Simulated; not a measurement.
# ZrCrF6: magnetic order and moments, part 2 of 3

The task, for ZrCrF6: find which magnetic order is lowest.

DFT PBE, scalar-relativistic, plane waves, PAW for the base; runs at other levels say so in their headings and inputs.

**4. Start: ferromagnetic, with U = 4 eV**

input.yaml reads:

```yaml
crystal:
  lattice:
    - [0.0, 4.158821, 4.158821]
    - [4.158821, 0.0, 4.158821]
    - [4.158821, 4.158821, 0.0]
  atoms:
    - { symbol: Zr, position: [0.5, 0.5, 0.5] }
    - { symbol: Cr, position: [0.0, 0.0, 0.0], spin: 3.0 }
    - { symbol: F, position: [0.745651, 0.254349, 0.745651] }
    - { symbol: F, position: [0.254349, 0.254349, 0.745651] }
    - { symbol: F, position: [0.254349, 0.745651, 0.254349] }
    - { symbol: F, position: [0.254349, 0.745651, 0.745651] }
    - { symbol: F, position: [0.745651, 0.254349, 0.254349] }
    - { symbol: F, position: [0.745651, 0.745651, 0.254349] }
basis:
  ecutwfc: 420
kpoints:
  mp_grid: { grid: [8, 8, 8] }
hamiltonian:
  xc: pbe
  hubbard: { sites: [{ species: Cr, l: d, u_eff: 4.0 }] }
scf:
  occupations: { method: gaussian, width: 0.05 }
output:
  forces: true
  stress: true
  eigenvalues: true
  populations: true
  write_density: true
  write_potential: true
  elf: true
  volumetric_format: npy
magnetization:
  spin_polarized: true
```

On the command line:

```bash
$ dft run input.yaml --threads 2 --pin off --max-ram 5120MiB --backend cpu --events-out ev --progress --plain --runs-dir out
```

The program printed:

```text
Warning: RAYON_NUM_THREADS=2 ignored (pool sized by the plan → 2); use --threads N
Zr: projections on atomic orbitals take those of the free atom [Ar 3d10] 4s2 4p6 4d2 5s2, of charge +0.00 (hamiltonian.pseudopotentials.projection_atoms); the dataset's partial waves leave at most 4.4e-6 of an orbital's norm unspanned inside its sphere
Cr: projections on atomic orbitals take those of the free atom [Ne] 3s2 3p6 3d5 4s1, of charge +0.00 (hamiltonian.pseudopotentials.projection_atoms); the dataset's partial waves leave at most 7.0e-7 of an orbital's norm unspanned inside its sphere
F: projections on atomic orbitals take those of the free atom [He] 2s2 2p5, of charge +0.00 (hamiltonian.pseudopotentials.projection_atoms); the dataset's partial waves leave at most 1.6e-8 of an orbital's norm unspanned inside its sphere
Engine: dft, aarch64-unknown-linux-gnu
Pseudopotentials: kind: paw
Pseudopotential: Zr, paw, valence charge 12, recommended cutoff 420 eV (normal), Zr.paw
Pseudopotential: Cr, paw, valence charge 14, recommended cutoff 420 eV (normal), Cr.paw
Pseudopotential: F, paw, valence charge 7, recommended cutoff 420 eV (normal), F.paw
Functional definition: PBE
  parameter kappa = 0.804
  parameter beta = 0.06672455060314922
  exchange = pbe_x(kappa = kappa, mu = beta*pi^2/3)
  correlation = pbe_c(beta = beta)
Crystal: 8 atoms, lattice volume = 143.860 Å³
Basis set: ecut = 420 eV, 2741 PW (Γ), exchange–correlation on 80×80×80 points (8 copies of the dense FFT grid, shifted against one another)
Bands: 44, of which v1, the nominal top of the filled ones, is band 34 counted from 1 (33 counted from 0)
Symmetry: 48 space group operations
Space group: Fm-3m (ITA 225), of the structure as read, at distance tolerance 5.2e-5 Å
Magnetic group: BNS 225.116 (UNI 1618), of the structure as read, at distance tolerance 5.2e-5 Å
k-points: 29 of 512
Non-local potential: Zr, projectors of the file, l = 0: 3, l = 1: 2, l = 2: 2, l = 3: 2
Non-local potential: Cr, projectors of the file, l = 0: 3, l = 1: 2, l = 2: 3, l = 3: 1
Non-local potential: F, projectors of the file, l = 0: 2, l = 1: 2, l = 2: 1
PAW form: soft (Blöchl's): semilocal exchange-correlation on the pseudo side does not see the compensation charge
PAW one-centre angular grid: Zr, 590 points (default); XC on 64 Gauss nodes
PAW one-centre angular grid: Cr, 590 points (default); XC on 64 Gauss nodes
PAW one-centre angular grid: F, 110 points (default); XC on 64 Gauss nodes
Initial density: superposition of atomic densities (chi_scale 0.1, normalization cell, long waves kept (reshape's long-wave potential 0.02 eV rms))
Starting moments: Σ|m| = 3 μB on 1 of 8 sites
Initial wavefunctions: pseudopotential atomic-orbital guess
Functional: x = pbe(κ = 0.804, μ = 0.2195149727645171), c = pbe(β = 0.06672455060314922)
SCF iter   1: F=—  HF=-12422.607605 eV  |F-HF|=—  |Δ(HF+E_count)|=         —  Δρ=9.67e-2 (↑9.67e-2 ↓4.76e-2)  dr2=2.59e1  dr2_m=1.54e0  M=4.002 μB ∫|m|=4.412 μB  β_m=1.00  ethr=3.10e-3  ⟨swp⟩=6.0  Hψ=9397  notcnv=0  defer=5
preconditioner: auto → none  [metal: Δε(μ)=0.034 eV  Ē_g=11.473 eV  σ=0.050 eV  W_gap=0.37  n_scr=26 (ndim 8)  ℏωp=22.3 eV  f_vac=0.254  D(μ)=2.84/eV (n_scr^D=14)  sad-step TF]
SCF iter   2: F=—  HF=-12418.424136 eV  |F-HF|=—  |Δ(HF+E_count)|=    4.18e0  Δρ=2.18e-2 (↑2.18e-2 ↓1.80e-2)  dr2=2.84e0  dr2_m=3.94e-2  M=4.000 μB ∫|m|=4.256 μB  β_m=1.00  ethr=3.10e-3  ⟨swp⟩=2.9  Hψ=5703  notcnv=0  defer=178
SCF iter   3: F=—  HF=-12418.288357 eV  |F-HF|=—  |Δ(HF+E_count)|=   1.36e-1  Δρ=1.01e-2 (↑1.01e-2 ↓8.11e-3)  dr2=5.54e-1  dr2_m=1.01e-2  M=4.000 μB ∫|m|=4.185 μB  β_m=1.00  ethr=3.10e-3  ⟨swp⟩=2.6  Hψ=4028  notcnv=0  defer=181
SCF iter   4: F=—  HF=-12418.487449 eV  |F-HF|=—  |Δ(HF+E_count)|=   1.99e-1  Δρ=6.16e-3 (↑6.16e-3 ↓2.95e-3)  dr2=4.24e-2  dr2_m=6.58e-3  M=4.000 μB ∫|m|=4.145 μB  β_m=0.30  ethr=8.15e-4  ⟨swp⟩=3.1  Hψ=5643  notcnv=0  defer=180
SCF iter   5: F=—  HF=-12418.620975 eV  |F-HF|=—  |Δ(HF+E_count)|=   1.34e-1  Δρ=3.26e-3 (↑3.26e-3 ↓1.46e-3)  dr2=1.20e-2  dr2_m=2.17e-3  M=4.000 μB ∫|m|=4.139 μB  β_m=0.30  ethr=6.24e-5  ⟨swp⟩=2.0  Hψ=4975  notcnv=0  defer=181
SCF iter   6: F=—  HF=-12418.692919 eV  |F-HF|=—  |Δ(HF+E_count)|=   7.19e-2  Δρ=1.23e-3 (↑1.23e-3 ↓6.16e-4)  dr2=2.17e-3  dr2_m=5.75e-4  M=4.000 μB ∫|m|=4.135 μB  β_m=0.30  ethr=1.76e-5  ⟨swp⟩=2.1  Hψ=4676  notcnv=0  defer=181
SCF iter   7: F=—  HF=-12418.721707 eV  |F-HF|=—  |Δ(HF+E_count)|=   2.88e-2  Δρ=5.52e-4 (↑5.52e-4 ↓4.23e-4)  dr2=2.10e-4  dr2_m=2.52e-4  M=4.000 μB ∫|m|=4.134 μB  β_m=0.30  ethr=3.19e-6  ⟨swp⟩=2.0  Hψ=4683  notcnv=0  defer=181
Mixer restart at iter 7: flushing history
spin-set hold released at iteration 7 (site moments contracting): the magnetisation degrees of freedom join the quasi-Newton model from the next iteration; the mixer history was flushed
SCF iter   8: F=—  HF=-12418.734866 eV  |F-HF|=—  |Δ(HF+E_count)|=   1.32e-2  Δρ=4.49e-4 (↑4.49e-4 ↓2.71e-4)  dr2=1.58e-4  dr2_m=1.45e-4  M=4.000 μB ∫|m|=4.131 μB  β_m=0.65  ethr=3.08e-7  ⟨swp⟩=2.0  Hψ=3507  notcnv=0  defer=181
SCF iter   9: F=—  HF=-12418.748428 eV  |F-HF|=—  |Δ(HF+E_count)|=   1.36e-2  Δρ=3.77e-4 (↑3.77e-4 ↓3.48e-4)  dr2=4.86e-4  dr2_m=9.67e-6  M=4.000 μB ∫|m|=4.127 μB  β_m=0.50  ethr=2.32e-7  ⟨swp⟩=2.4  Hψ=4662  notcnv=0  defer=181
[... 4 lines left out ...]
SCF 1 converged in 13 iterations: F = -12418.748298 eV  dr2 = 2.00e-9
Symmetry: 16 space group operations
k-points: 59 of 512
Initial density: read from a saved state, or passed on in memory by an earlier SCF of this step, an earlier step, the calling program or the single point that the run made first
Starting moments: Σ|m| = 3 μB on 1 of 8 sites; this step starts from the density that it was given
[... 1 line left out ...]
preconditioner: auto → Resta (q_TF=auto, 2.408 Å⁻¹)  ε∞=3.2  [insulator: Δε(μ)=2.679 eV  Ē_g=16.027 eV  σ=0.050 eV  W_gap=1.00  n_scr=26 (ndim 8)  ℏωp=23.6 eV  f_vac=0.328  D(μ)=0.00/eV (n_scr^D=0)  ε∞_Penn≈3.2]
spin=Collinear: Resta preconditioning applied to the charge; magnetization (m = ρ↑ − ρ↓) channel mixes plain (no charge-response kernel on spin).
[... 6 lines left out ...]
SCF 2 converged in 7 iterations: F = -12419.296859 eV  dr2 = 3.33e-8
[... 1 line left out ...]
spin=Collinear: Resta preconditioning applied to the charge; magnetization (m = ρ↑ − ρ↓) channel mixes plain (no charge-response kernel on spin).
[... 6 lines left out ...]
SCF 3 converged in 7 iterations: F = -12419.315272 eV  dr2 = 8.86e-9
[... 1 line left out ...]
SCF iter   1: F=—  HF=-12419.315272 eV  |F-HF|=—  |Δ(HF+E_count)|=         —  Δρ=1.51e-6 (↑1.51e-6 ↓1.08e-6)  dr2=9.20e-9  dr2_m=7.67e-10  M=4.000 μB ∫|m|=4.049 μB  β_m=0.30  ethr=4.92e-8  ⟨swp⟩=3.1  Hψ=34045  notcnv=0
preconditioner: auto → Resta (q_TF=auto, 2.408 Å⁻¹)  ε∞=3.2  [insulator: Δε(μ)=2.178 eV  Ē_g=15.938 eV  σ=0.050 eV  W_gap=1.00  n_scr=26 (ndim 8)  ℏωp=23.6 eV  f_vac=0.326  D(μ)=0.00/eV (n_scr^D=0)  ε∞_Penn≈3.2]
spin=Collinear: Resta preconditioning applied to the charge; magnetization (m = ρ↑ − ρ↓) channel mixes plain (no charge-response kernel on spin).
SCF iter   2: F=-12419.315272 eV  HF=-12419.315272 eV  |F-HF|=2.70e-9  |Δ(HF+E_count)|=   1.12e-8  Δρ=8.85e-7 (↑8.85e-7 ↓6.77e-7)  dr2=3.33e-9  dr2_m=3.85e-10  M=4.000 μB ∫|m|=4.049 μB  ethr=1.35e-11  ⟨swp⟩=9.8  Hψ=31333  notcnv=0
SCF 4 converged in 2 iterations: F = -12419.315272 eV  dr2 = 3.33e-9
Symmetry: 8 space group operations
k-points: 95 of 512
Initial wavefunctions: those read from a saved state, or passed on in memory by an earlier step or the calling program
iter 1 solved again at ethr=4.89e-12 eV; its pass at ethr=1.47e-6 eV (dr2=3.33e-9 eV) is discarded
SCF iter   1: F=—  HF=-12419.315272 eV  |F-HF|=—  |Δ(HF+E_count)|=         —  Δρ=8.85e-7 (↑8.85e-7 ↓6.77e-7)  dr2=3.33e-9  dr2_m=3.85e-10  M=4.000 μB ∫|m|=4.049 μB  ethr=4.89e-12  ⟨swp⟩=1.0  Hψ=36125  notcnv=0
spin=Collinear: Resta preconditioning applied to the charge; magnetization (m = ρ↑ − ρ↓) channel mixes plain (no charge-response kernel on spin).
SCF iter   2: F=—  HF=-12419.315272 eV  |F-HF|=—  |Δ(HF+E_count)|=   3.52e-7  Δρ=1.72e-5 (↑1.72e-5 ↓1.67e-5)  dr2=1.56e-6  dr2_m=8.02e-9  M=4.000 μB ∫|m|=4.049 μB  ethr=1.47e-6  ⟨swp⟩=1.0  Hψ=22712  notcnv=0
SCF iter   3: F=-12419.315272 eV  HF=-12419.315272 eV  |F-HF|=1.38e-8  |Δ(HF+E_count)|=   3.63e-7  Δρ=2.06e-6 (↑2.06e-6 ↓1.92e-6)  dr2=1.59e-8  dr2_m=2.58e-10  M=4.000 μB ∫|m|=4.049 μB  ethr=1.47e-10  ⟨swp⟩=1.0  Hψ=17481  notcnv=0
an SCF along what the orbitals of the run's state read of its open shells (or to have them read: on a GPU, or by another smearing), with 40 of the crystal's symmetry operations given up (95 k-points in place of 29), reached no lower state that the run goes on to. This is no proof of a minimum
Symmetry: 4 space group operations
k-points: 150 of 512
iter 1 solved again at ethr=4.89e-12 eV; its pass at ethr=1.47e-6 eV (dr2=3.33e-9 eV) is discarded
SCF iter   1: F=—  HF=-12419.315272 eV  |F-HF|=—  |Δ(HF+E_count)|=         —  Δρ=8.85e-7 (↑8.85e-7 ↓6.77e-7)  dr2=3.33e-9  dr2_m=3.85e-10  M=4.000 μB ∫|m|=4.049 μB  ethr=4.89e-12  ⟨swp⟩=1.0  Hψ=57049  notcnv=0
spin=Collinear: Resta preconditioning applied to the charge; magnetization (m = ρ↑ − ρ↓) channel mixes plain (no charge-response kernel on spin).
SCF iter   2: F=—  HF=-12419.315274 eV  |F-HF|=—  |Δ(HF+E_count)|=   2.31e-6  Δρ=3.58e-5 (↑3.58e-5 ↓2.99e-5)  dr2=7.82e-6  dr2_m=4.66e-8  M=4.000 μB ∫|m|=4.049 μB  ethr=1.47e-6  ⟨swp⟩=1.0  Hψ=35869  notcnv=0
SCF iter   3: F=-12419.315272 eV  HF=-12419.315272 eV  |F-HF|=2.02e-8  |Δ(HF+E_count)|=   2.31e-6  Δρ=2.77e-6 (↑2.63e-6 ↓2.77e-6)  dr2=2.70e-8  dr2_m=3.87e-10  M=4.000 μB ∫|m|=4.049 μB  ethr=1.47e-10  ⟨swp⟩=2.0  Hψ=33429  notcnv=0
an SCF along what the orbitals of the run's state read of its open shells (or to have them read: on a GPU, or by another smearing), with 44 of the crystal's symmetry operations given up (150 k-points in place of 29), reached no lower state that the run goes on to. This is no proof of a minimum
WARN: The input density's exchange-correlation potential varies sharply where the density is thin. Do not read a vacuum level from v_tot or v_xc, or from such a field of the output density. On a cell that repeats whose density bears no net charge and no dipole along the vacuum's axis use v_es (v_loc + v_h of the components); under efield.dipole_correction with no amplitude use v_es + v_field, which holds any external_charges[].barrier, or the levels of the report's work_function block, which leave it out; under a non-zero efield.amplitude the vacuum is tilted and has no level; on a cell that repeats and bears such a dipole with no correction it is tilted too, and efield.dipole_correction with no amplitude gives each side of its ramp a level where efield: is served; in a cell that repeats whose density bears a net charge (total_charge, or a fill off its count) it is curved and has none; of a slab under crystal.periodic whose density bears no net charge use v_es, which has a level on each side, short of where the two are joined; of another it falls or rises all the way out and has none; of a slab beside external_charges read slab_vacuum_level instead, which it has where they leave it neutral. The grid or the basis barely resolves most such structure, and the values can differ between equally converged runs; as a rule a tighter scf.convergence.dr2_threshold does not remove it. Where the density itself ripples (under the LDA too) a higher basis.ecutwfc lessens it. The files hold the spikes' plane waves up to the density's cutoff. Files: v_tot and the like, and their columns of v_z.tsv (output.write_potential); v_xc and the like, and their columns of v_comp_z.tsv (output.write_potential_components); where files of the output density stand in their place, no point of their own thin density is over the threshold below, and this is of outcome.potential() and, of a run that writes arrays (npy), the arrays of these names. Measured: with its Gaussian average of σ = 0.25 Å subtracted twice, the exchange-correlation potential is over 0.1 eV at 26 of the grid points where the equally averaged density (valence and model cores) is under 1e-3 e/Å³, and 3.02 eV at the most among them, at an averaged density of 9.2e-4 e/Å³. See output.write_potential in the manual, Limitations
SCF converged after 2 iterations
Magnetization: 4.0000 μB (36.0000 up, 32.0000 down)
Absolute magnetization: 4.0476 μB (∫|ρ↑−ρ↓|, with the PAW one-centre terms)
Spin contamination: 0.0057 ħ² per cell (⟨S²⟩ above its minimum at these occupations)
Per-site moments (μB) at R_I (Å): [(0.016709571269552654, 0.8428352934135749), (3.261513877858898, 0.872678369086425), (-0.00342602944268208, 0.8428352934135749), (0.01398778186146184, 0.8428352934135749), (-0.003426029442682065, 0.8428352934135749), (0.0139877818614621, 0.8428352934135749), (0.013987781861462075, 0.8428352934135749), (0.013987781861461816, 0.8428352934135749)]
Free energy (F): -12419.315272 eV
Harris-Foulkes:  -12419.315272 eV  (|F-HF|=2.70e-9)
Internal energy: -12419.315272 eV  (E = F + TS)
E sigma→0 (E₀):  -12419.315272 eV
Fermi energy:    4.326475 eV
--- Per-component energies (eV) ---
  E_band       = -913.746424
  E_kinetic    = 1906.662790
  E_local      = -8098.754046  (includes V_loc(G=0)·N_el)
  E_nonlocal   = 601.036432
  E_hartree    = 3189.828263
  E_xc         = -775.690331
  E_vxc        = -976.241754  (∫ρ·V_xc dr)
  E_hubbard    = 0.809357  (on-site DFT+U / exact-exchange correction)
  E_vhub       = -6.980730  (the Hubbard potential's part of the band-sum identity)
  E_paw        = -5354.998257  (= ΣΔE_a)
  E_vpaw       = -719.136836  (= ΣTr[D̂ρ^β])
  E_aug_tail   = 0.012763  (compensation charges beyond the density's cutoff)
  E_ewald      = -3888.222244
  E_smearing   = -0.000000  (= −TS)
  E_closure    = 0.000000  (closes the sum)
  Σ components = -12419.315272   (vs F -12419.315272, Δ=0.00e0)
--- Forces (eV/Å), atoms counted from 1 ---
  atom   1  Zr     0.00000000     0.00000000    -0.00000000
  atom   2  Cr     0.00000000     0.00000000     0.00000000
  atom   3  F      0.00000000     0.27941709     0.00000000
  atom   4  F      0.00000000     0.00000000     0.85792311
  atom   5  F     -0.00000000    -0.27941709     0.00000000
  atom   6  F     -0.85792311     0.00000000     0.00000000
  atom   7  F      0.85792311     0.00000000     0.00000000
  atom   8  F      0.00000000     0.00000000    -0.85792311
  max |Σ_I F_I| component: 1.11e-16 eV/Å
--- Stress (GPa, compression-positive) ---
        0.370111       0.000000       0.000000
        0.000000      -3.555263       0.000000
        0.000000       0.000000       0.370111
  P = ⅓ Tr σ = -0.9383 GPa (-9.383 kbar)
--- Band table (eV; the first three rows and the last of 118) ---
  k-point 0 ↑: bands = ["-69.0209", "-46.8966", "-40.7656", "-40.2113", "-40.2113", "-25.3538", "-25.3007", "-25.3007", "-20.5561", "-20.2944", "-20.2790", "-19.7495", "-19.5246", "-19.5246", "-3.8931", "-3.8766", "-3.5876", "-2.9243", "-2.9243", "-2.7740", "-2.4156", "-2.2365", "-2.2365", "-1.2354", "-1.2354", "-1.1486", "-1.0570", "-1.0570", "-1.0474", "-0.6399", "-0.6399", "-0.5276", "0.9212", "0.9212", "1.5327", "2.7163", "5.4141", "6.2533", "6.2533", "6.3120", "6.7431", "10.0612", "10.1033", "11.1917"]
  k-point 1 ↑: bands = ["-69.0209", "-46.8966", "-40.7656", "-40.2113", "-40.2113", "-25.3539", "-25.3016", "-25.3013", "-20.5426", "-20.2942", "-20.2729", "-19.7524", "-19.5359", "-19.5315", "-3.8442", "-3.8266", "-3.5681", "-2.8859", "-2.8766", "-2.7311", "-2.4353", "-2.2764", "-2.2622", "-1.3156", "-1.3104", "-1.1807", "-1.1520", "-1.0799", "-1.0552", "-0.6700", "-0.6625", "-0.5539", "0.9651", "0.9674", "1.5735", "2.7952", "5.4746", "6.2421", "6.2487", "6.3023", "6.9014", "9.9740", "10.0045", "11.1682"]
  k-point 2 ↑: bands = ["-69.0209", "-46.8966", "-40.7656", "-40.2113", "-40.2113", "-25.3541", "-25.3036", "-25.3025", "-20.5119", "-20.2870", "-20.2579", "-19.7690", "-19.5582", "-19.5485", "-3.7102", "-3.7075", "-3.4902", "-2.7777", "-2.7364", "-2.6056", "-2.5220", "-2.4018", "-2.2982", "-1.5844", "-1.5523", "-1.4040", "-1.1792", "-1.1043", "-1.0204", "-0.7538", "-0.7275", "-0.6244", "1.0637", "1.0686", "1.6668", "2.9811", "5.6268", "6.2109", "6.2374", "6.2808", "7.3508", "9.7715", "9.7730", "10.6934"]
  k-point 58 ↓: bands = ["-65.1427", "-46.8724", "-37.6222", "-36.0517", "-36.0517", "-25.3383", "-25.2719", "-25.2719", "-20.5302", "-20.2732", "-20.1685", "-19.7541", "-19.4966", "-19.4966", "-4.1191", "-3.3278", "-3.1163", "-2.5160", "-2.2093", "-1.9927", "-1.9927", "-1.9774", "-1.9774", "-1.5235", "-1.5159", "-1.5159", "-1.2352", "-1.2352", "-1.1182", "-1.0210", "-1.0210", "-0.5074", "6.1425", "6.3156", "6.3156", "7.7620", "8.4009", "8.4009", "8.4518", "8.6171", "8.9530", "9.5199", "10.8301", "11.0284"]
Occupation matrices written to <dir>
--- Löwdin populations: 8 sites ---
  site symbol       q [e]    m [muB]
     0     Zr     10.1642     0.0386
     1     Cr     12.5965     3.8167
     2      F      7.4888    -0.0020
     3      F      7.5012     0.0201
     4      F      7.4888    -0.0020
     5      F      7.5012     0.0201
     6      F      7.5012     0.0201
     7      F      7.5012     0.0201
  spilling = 0.003780 (of n_electrons = 68.000000)
```

It took 8.5 min on 2 threads of Arm Neoverse V1, shared host; peak memory 3.9 GiB.

Per atom:

| atom | moment in the atom's sphere (μB) | Löwdin electrons |
| --- | --- | --- |
| Zr1 | 0.02 | 10.16 |
| Cr2 | 3.26 | 12.60 |
| F3 | 0.00 | 7.49 |
| F4 | 0.01 | 7.50 |
| F5 | 0.00 | 7.49 |
| F6 | 0.01 | 7.50 |
| F7 | 0.01 | 7.50 |
| F8 | 0.01 | 7.50 |

The Löwdin counts miss 0.26 of the 68 electrons, which the atomic orbitals do not span, so they are no charges.

The maps below are laid out on this run's own conventional cell (a, b, c = 8.318, 8.318, 8.318 Å).

Density in a lattice plane of the grid's cell (edges 8.32 and 8.32 Å, at 0.000 of the third edge), which holds Zr and Cr and F.

Ten even steps from ' ' (0.01 e/Å³) to '@' (22.91 e/Å³):
```
==::      ..::..      ......      ..::..      ::
                                                
                                                
::..                  ..::..                  ..
++--                  --++--                  --
::..                  ..::..                  ..
                                                
                                                
....      ..::..      ::==::      ..::..      ..
......    --++::    ..++@@++..    ::++--    ....
....      ..::..      ::==::      ..::..      ..
                                                
                                                
::..                  ..::..                  ..
++--                  --++--                  --
::..                  ..::..                  ..
                                                
                                                
==::      ..::..      ......      ..::..      ::
@@++..    ::++--    ..........    --++::    ..++
```
Columns run along the first of these edges and rows up along the second, over one cell in 24 and 20 even steps from the bottom left corner. Atoms in the plane (fractional): Zr at (0.00, 0.50), Zr at (0.50, 0.00), Cr at (0.00, 0.00), Cr at (0.50, 0.50), F at (0.00, 0.25), F at (0.50, 0.75), F at (0.25, 0.50), F at (0.75, 0.00), F at (0.25, 0.00), F at (0.75, 0.50), F at (0.00, 0.75), F at (0.50, 0.25).

ELF in the same plane.

Ten even steps from '0' (0.00) to '9' (0.95):
```
873168887168786178886137
210026763014541036762001
432001210024442001210023
887300000378787300000378
478500000587478500000587
787300000378887300000378
442001210023432001210024
541036762001210026763014
786178886137873168887168
057276477149994177467275
786178886137873168887168
541036762001210026763014
442001210023432001210024
787300000378887300000378
478500000587478500000587
887300000378787300000378
432001210024442001210023
210026763014541036762001
873168887168786178886137
994177467275057276477149
```
Columns run along the first of these edges and rows up along the second, over one cell in 24 and 20 even steps from the bottom left corner. Atoms in the plane (fractional): Zr at (0.00, 0.50), Zr at (0.50, 0.00), Cr at (0.00, 0.00), Cr at (0.50, 0.50), F at (0.00, 0.25), F at (0.50, 0.75), F at (0.25, 0.50), F at (0.75, 0.00), F at (0.25, 0.00), F at (0.75, 0.50), F at (0.00, 0.75), F at (0.50, 0.25).

Both are smooth fields of the valence electrons: close to the nuclei they are not physical.

Spin density (up less down) in a lattice plane of the grid's cell (edges 8.32 and 8.32 Å, at 0.000 of the third edge), which holds Zr and Cr and F.

Ten even steps from '0' (0.00 e/Å³) to '9' (6.11 e/Å³):
```
420000000000000000000002
000000000000000000000000
000000000000000000000000
000000000000000000000000
000000000000000000000000
000000000000000000000000
000000000000000000000000
000000000000000000000000
000000000002420000000000
000000000015951000000000
000000000002420000000000
000000000000000000000000
000000000000000000000000
000000000000000000000000
000000000000000000000000
000000000000000000000000
000000000000000000000000
000000000000000000000000
420000000000000000000002
951000000000000000000015
```
Columns run along the first of these edges and rows up along the second, over one cell in 24 and 20 even steps from the bottom left corner. Atoms in the plane (fractional): Zr at (0.00, 0.50), Zr at (0.50, 0.00), Cr at (0.00, 0.00), Cr at (0.50, 0.50), F at (0.00, 0.25), F at (0.50, 0.75), F at (0.25, 0.50), F at (0.75, 0.00), F at (0.25, 0.00), F at (0.75, 0.50), F at (0.00, 0.75), F at (0.50, 0.25).

Maxima of ELF outside the ion cores: 0.82 in the shell around F, 0.6 Å from F.

Read-out: -1552.4144 eV/atom at zero smearing, pressure -0.94 GPa, largest force 0.858 eV/Å and a gap of 2.18 eV on the mesh. Site moments in spheres: Cr +3.26 μB; cell moment 4.00 μB.

(Continued in part 3 of 3.)
